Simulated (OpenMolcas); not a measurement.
**Cm⁶⁺ among point charges: CASSCF levels and susceptibility**

Aim: the splitting of the states of Cm⁶⁺ in the field of 4 point charges, its lowest levels with spin-orbit coupling and its magnetic susceptibility.

Program: OpenMolcas 26.06. Level of theory: state-averaged CASSCF, spin-orbit coupling by RASSI with atomic mean-field integrals. These are calculated values, not measurements, unless marked.

## Step 1: The system

* Species: Cm⁶⁺ (curium, Z = 96, 90 electrons)
* Basis: ANO-RCC-VDZP [8s7p5d3f1g], 84 functions
* Scalar Hamiltonian: DKH2, point nucleus
* Inactive shells: 1s 2s 2p 3s 3p 3d 4s 4p 4d 4f 5s 5p 5d 6s 6p
* Active space: 4 electrons in 7 orbitals (5f)
* Some configurations of this space: 5f4
* Orbitals: optimised for the highest spin of each parity, averaged over all roots

Outer shells as boxes (Hund's rule):

5f4
```
5f [↑ ][↑ ][↑ ][↑ ][  ][  ][  ]
```

The ion sits among 4 point charges of -1 e arranged as a tetrahedron (Td), 2.79 Å from the ion.

Each step is its own input file, run in one work folder so that later steps find the files of earlier ones. Labels, J, g values, rates, χT and fits are worked out afterwards by a script from the matrices that RASSI stores.

## Step 2: One- and two-electron integrals

The input, a.inp:

```
&GATEWAY
Coord
1

Cm 0.0 0.0 0.0
Basis=ANO-RCC-VDZP
Group=NoSym
NoMove
AngMom=0.0 0.0 0.0
AMFI
XField
4 Angstrom 0
1.610807 1.610807 1.610807 -1.000000
1.610807 -1.610807 -1.610807 -1.000000
-1.610807 1.610807 -1.610807 -1.000000
-1.610807 -1.610807 1.610807 -1.000000
&SEWARD
```

Command:

```
OMP_NUM_THREADS=1 MOLCAS_MEM=2252 MOLCAS_PROJECT=a pymolcas a.inp > a.log
```

Standard output:

```text
Basis set label: CM.ANO-RCC...8S7P5D3F1G.

      Electronic valence basis set:
      ------------------
      Associated Effective Charge  96.000000 au
      Associated Actual Charge     96.000000 au
      Nuclear Model: Point charge

      Shell  nPrim  nBasis  Cartesian Spherical Contaminant
         s      26       8        X
         p      23       7        X
         d      17       5                 X
         f      13       3                 X
         g       5       1                 X
                  Relativistic Douglas-Kroll-Hess integrals:
                    - DKH order of Hamiltonian: 2
                    - DKH order of Properties : 0
                  Atomic mean-field integrals
```

## Step 3: Reference wave functions, quintets, 35 roots

The input, a.inp:

```
&RASSCF
FileOrb=start.orb
Symmetry=1
Spin=5
nActEl=4 0 0
Inactive=43
Ras2=7
CIRoot=35 35 1
SDav=35
CIMx=300
Iter=120 100
PrWF=0.3
OrbListing=Nothing
MaxOrb=0
>>> COPY $Project.JobIph JOB001
```

start.orb holds the contracted functions of the basis, ordered by shell, or the orbitals of the step before.

Standard output:

```text
Wave function specifications:
      -----------------------------

      Number of closed shell electrons          86
      Number of electrons in active shells       4
      Max number of holes in RAS1 space          0
      Max nr of electrons in RAS3 space          0
      Number of inactive orbitals               43
      Number of active orbitals                  7
      Number of secondary orbitals              34
      Spin quantum number                      2.0
      State symmetry                             1
Orbital specifications:
      -----------------------

      Symmetry species                           1
                                                 a
      Frozen orbitals                            0
      Inactive orbitals                         43
      Active orbitals                            7
      RAS1 orbitals                              0
      RAS2 orbitals                              7
      RAS3 orbitals                              0
      Secondary orbitals                        34
      Deleted orbitals                           0
      Number of basis functions                 84
      Number of CSFs                            35
      Number of root(s) required                35
      Iter CI   SX   CI       RASSCF       Energy    max ROT     max BLB   max BLB  Level Ln srch  Step   QN
          iter iter root      energy       change     param      element    value   shift minimum  type update
 Nr of preliminary CI iterations:   1
      Total energies have been shifted. Add               -31000.00 au
        1   1    8    0  -187.50407257    0.00E+00   1.64E-01*  41  56 1 -7.55E-01*  0.00   0.00    SX    NO
        2   1    8    0  -188.43362676   -9.30E-01*  2.40E-02   35  64 1  1.62E-01*  0.00   0.00    SX    NO
        3   1    7    0  -188.46418910   -3.06E-02*  8.18E-03   41  56 1 -2.71E-02*  0.00   0.00    SX    NO
        4   1    7    0  -188.46535902   -1.17E-03*  4.42E-03   37  66 1  1.12E-02*  0.00   0.00    SX    NO
        5   1    6    0  -188.46551572   -1.57E-04*  1.27E-03   35  64 1 -4.17E-03*  0.00   0.70    QN   YES
        6   1    5    0  -188.46555160   -3.59E-05*  2.35E-05   43  58 1 -1.17E-04*  0.00   1.01    QN   YES
        7   1    4    0  -188.46555163   -2.92E-08* -9.94E-06   42  62 1  1.62E-05   0.00   1.17    QN   YES
        8   1    3    0  -188.46555163   -1.23E-09   3.28E-06   43  47 1 -3.60E-06   0.00   1.14    QN   YES
      Convergence after  8 iterations
        9   1    3    0  -188.46555163   -4.00E-11   3.28E-06   40  51 1 -1.01E-06   0.00   1.14    QN   YES
      Natural orbitals and occupation numbers for root  1
      sym 1:   0.742794   0.270971   0.859295   0.271912   0.606983   0.507907   0.740138
      Natural orbitals and occupation numbers for root  2
      sym 1:   0.335009   0.270971   0.548921   0.912630   0.487196   0.793569   0.651702
      Natural orbitals and occupation numbers for root  3
      sym 1:   0.922599   0.136118   0.405210   0.867473   0.569863   0.433422   0.665315
::    RASSCF root number  1 Total energy: -31188.52639983
::    RASSCF root number  2 Total energy: -31188.52639983
::    RASSCF root number  3 Total energy: -31188.52638257
::    RASSCF root number  4 Total energy: -31188.52638257
::    RASSCF root number  5 Total energy: -31188.52638257
::    RASSCF root number  6 Total energy: -31188.52625672
::    RASSCF root number  7 Total energy: -31188.52619596
::    RASSCF root number  8 Total energy: -31188.52619596
::    RASSCF root number  9 Total energy: -31188.52619596
::    RASSCF root number 10 Total energy: -31188.52615584
::    RASSCF root number 11 Total energy: -31188.52615584
::    RASSCF root number 12 Total energy: -31188.52615584
::    RASSCF root number 13 Total energy: -31188.52612098
::    RASSCF root number 14 Total energy: -31188.46566409
::    RASSCF root number 15 Total energy: -31188.46566409
::    RASSCF root number 16 Total energy: -31188.46566409
::    RASSCF root number 17 Total energy: -31188.46555516
::    RASSCF root number 18 Total energy: -31188.46552767
::    RASSCF root number 19 Total energy: -31188.46552767
::    RASSCF root number 20 Total energy: -31188.46552767
::    RASSCF root number 21 Total energy: -31188.46528580
::    RASSCF root number 22 Total energy: -31188.43109965
::    RASSCF root number 23 Total energy: -31188.43109965
::    RASSCF root number 24 Total energy: -31188.43109965
::    RASSCF root number 25 Total energy: -31188.43079241
::    RASSCF root number 26 Total energy: -31188.43079241
::    RASSCF root number 27 Total energy: -31188.43073584
::    RASSCF root number 28 Total energy: -31188.43073584
::    RASSCF root number 29 Total energy: -31188.43073584
::    RASSCF root number 30 Total energy: -31188.43065372
```

## Step 4: CASSCF: triplets, 162 roots

The input, a.inp:

```
&RASSCF
FileOrb=start.orb
Symmetry=1
Spin=3
nActEl=4 0 0
Inactive=43
Ras2=7
CIRoot=162 162 1
SDav=210
CIMx=300
Iter=120 100
PrWF=0.3
OrbListing=Nothing
MaxOrb=0
CIOnly
>>> COPY $Project.JobIph JOB002
```

Command:

```
OMP_NUM_THREADS=1 MOLCAS_MEM=2252 MOLCAS_PROJECT=a pymolcas a.inp > a.log
```

Standard output:

```text
Wave function specifications:
      -----------------------------

      Number of closed shell electrons          86
      Number of electrons in active shells       4
      Max number of holes in RAS1 space          0
      Max nr of electrons in RAS3 space          0
      Number of inactive orbitals               43
      Number of active orbitals                  7
      Number of secondary orbitals              34
      Spin quantum number                      1.0
      State symmetry                             1
Orbital specifications:
      -----------------------

      Symmetry species                           1
                                                 a
      Frozen orbitals                            0
      Inactive orbitals                         43
      Active orbitals                            7
      RAS1 orbitals                              0
      RAS2 orbitals                              7
      RAS3 orbitals                              0
      Secondary orbitals                        34
      Deleted orbitals                           0
      Number of basis functions                 84
      Number of CSFs                           210
      Number of root(s) required               162
      Iter CI   SX   CI       RASSCF       Energy    max ROT     max BLB   max BLB  Level Ln srch  Step   QN
          iter iter root      energy       change     param      element    value   shift minimum  type update
 Nr of preliminary CI iterations:   1
        1   1    0    0-31188.37772727    0.00E+00   0.00E+00   44  69 1 -5.36E-03*  0.00   0.00    SX    NO
      Natural orbitals and occupation numbers for root  1
      sym 1:   0.596482   0.571192   0.560226   0.558379   0.587744   0.562117   0.563861
      Natural orbitals and occupation numbers for root  2
      sym 1:   0.563304   0.583343   0.560057   0.595871   0.565240   0.570642   0.561542
      Natural orbitals and occupation numbers for root  3
      sym 1:   0.558766   0.563678   0.560360   0.570898   0.596350   0.562486   0.587461
::    RASSCF root number  1 Total energy: -31188.44886893
::    RASSCF root number  2 Total energy: -31188.44886893
::    RASSCF root number  3 Total energy: -31188.44886893
::    RASSCF root number  4 Total energy: -31188.44885419
::    RASSCF root number  5 Total energy: -31188.44885419
::    RASSCF root number  6 Total energy: -31188.44884658
::    RASSCF root number  7 Total energy: -31188.44884658
::    RASSCF root number  8 Total energy: -31188.44884658
::    RASSCF root number  9 Total energy: -31188.44883426
::    RASSCF root number 10 Total energy: -31188.44878113
::    RASSCF root number 11 Total energy: -31188.44878113
::    RASSCF root number 12 Total energy: -31188.44878113
::    RASSCF root number 13 Total energy: -31188.44877784
::    RASSCF root number 14 Total energy: -31188.44877784
::    RASSCF root number 15 Total energy: -31188.44877784
::    RASSCF root number 16 Total energy: -31188.42795236
::    RASSCF root number 17 Total energy: -31188.42795236
::    RASSCF root number 18 Total energy: -31188.42795236
::    RASSCF root number 19 Total energy: -31188.42783859
::    RASSCF root number 20 Total energy: -31188.42783859
::    RASSCF root number 21 Total energy: -31188.42783859
::    RASSCF root number 22 Total energy: -31188.42761923
::    RASSCF root number 23 Total energy: -31188.42761923
::    RASSCF root number 24 Total energy: -31188.42756925
::    RASSCF root number 25 Total energy: -31188.42756925
::    RASSCF root number 26 Total energy: -31188.42756925
::    RASSCF root number 27 Total energy: -31188.42113490
::    RASSCF root number 28 Total energy: -31188.42102906
::    RASSCF root number 29 Total energy: -31188.42102906
::    RASSCF root number 30 Total energy: -31188.42102906
```

CIOnly: the orbitals of an earlier block are kept, and only the CI is solved.

## Step 5: CASSCF: singlets, 162 roots

The input, a.inp:

```
&RASSCF
FileOrb=start.orb
Symmetry=1
Spin=1
nActEl=4 0 0
Inactive=43
Ras2=7
CIRoot=162 162 1
SDav=196
CIMx=300
Iter=120 100
PrWF=0.3
OrbListing=Nothing
MaxOrb=0
CIOnly
>>> COPY $Project.JobIph JOB003
```

Command:

```
OMP_NUM_THREADS=1 MOLCAS_MEM=2252 MOLCAS_PROJECT=a pymolcas a.inp > a.log
```

Standard output:

```text
Wave function specifications:
      -----------------------------

      Number of closed shell electrons          86
      Number of electrons in active shells       4
      Max number of holes in RAS1 space          0
      Max nr of electrons in RAS3 space          0
      Number of inactive orbitals               43
      Number of active orbitals                  7
      Number of secondary orbitals              34
      Spin quantum number                      0.0
      State symmetry                             1
Orbital specifications:
      -----------------------

      Symmetry species                           1
                                                 a
      Frozen orbitals                            0
      Inactive orbitals                         43
      Active orbitals                            7
      RAS1 orbitals                              0
      RAS2 orbitals                              7
      RAS3 orbitals                              0
      Secondary orbitals                        34
      Deleted orbitals                           0
      Number of basis functions                 84
      Number of CSFs                           196
      Number of root(s) required               162
      Iter CI   SX   CI       RASSCF       Energy    max ROT     max BLB   max BLB  Level Ln srch  Step   QN
          iter iter root      energy       change     param      element    value   shift minimum  type update
 Nr of preliminary CI iterations:   1
        1   1    0    0-31188.31380613    0.00E+00   0.00E+00   44  69 1 -9.07E-03*  0.00   0.00    SX    NO
      Natural orbitals and occupation numbers for root  1
      sym 1:   0.339296   0.325094   0.725851   0.393632   0.645092   0.745417   0.825618
      Natural orbitals and occupation numbers for root  2
      sym 1:   0.702762   0.325094   0.806884   0.577906   0.276467   0.789243   0.521645
      Natural orbitals and occupation numbers for root  3
      sym 1:   0.782055   0.323107   0.695171   0.629322   0.244099   0.805409   0.520836
::    RASSCF root number  1 Total energy: -31188.40203773
::    RASSCF root number  2 Total energy: -31188.40203773
::    RASSCF root number  3 Total energy: -31188.40203317
::    RASSCF root number  4 Total energy: -31188.40203317
::    RASSCF root number  5 Total energy: -31188.40203317
::    RASSCF root number  6 Total energy: -31188.40200568
::    RASSCF root number  7 Total energy: -31188.40197596
::    RASSCF root number  8 Total energy: -31188.40197596
::    RASSCF root number  9 Total energy: -31188.40197596
::    RASSCF root number 10 Total energy: -31188.40197439
::    RASSCF root number 11 Total energy: -31188.40197439
::    RASSCF root number 12 Total energy: -31188.40197439
::    RASSCF root number 13 Total energy: -31188.40195612
::    RASSCF root number 14 Total energy: -31188.40195612
::    RASSCF root number 15 Total energy: -31188.40193985
::    RASSCF root number 16 Total energy: -31188.40193985
::    RASSCF root number 17 Total energy: -31188.40193985
::    RASSCF root number 18 Total energy: -31188.38859262
::    RASSCF root number 19 Total energy: -31188.38859262
::    RASSCF root number 20 Total energy: -31188.38857198
::    RASSCF root number 21 Total energy: -31188.38857198
::    RASSCF root number 22 Total energy: -31188.38857198
::    RASSCF root number 23 Total energy: -31188.37802435
::    RASSCF root number 24 Total energy: -31188.37787649
::    RASSCF root number 25 Total energy: -31188.37787649
::    RASSCF root number 26 Total energy: -31188.37787649
::    RASSCF root number 27 Total energy: -31188.37777130
::    RASSCF root number 28 Total energy: -31188.37777130
::    RASSCF root number 29 Total energy: -31188.37738705
::    RASSCF root number 30 Total energy: -31188.37738705
```

CIOnly: the orbitals of an earlier block are kept, and only the CI is solved.

(Part 1 of 2 ends here.)

The OpenMolcas run behind this needed 82 s of wall time on one thread of Arm Neoverse V1. The host was shared with other jobs.
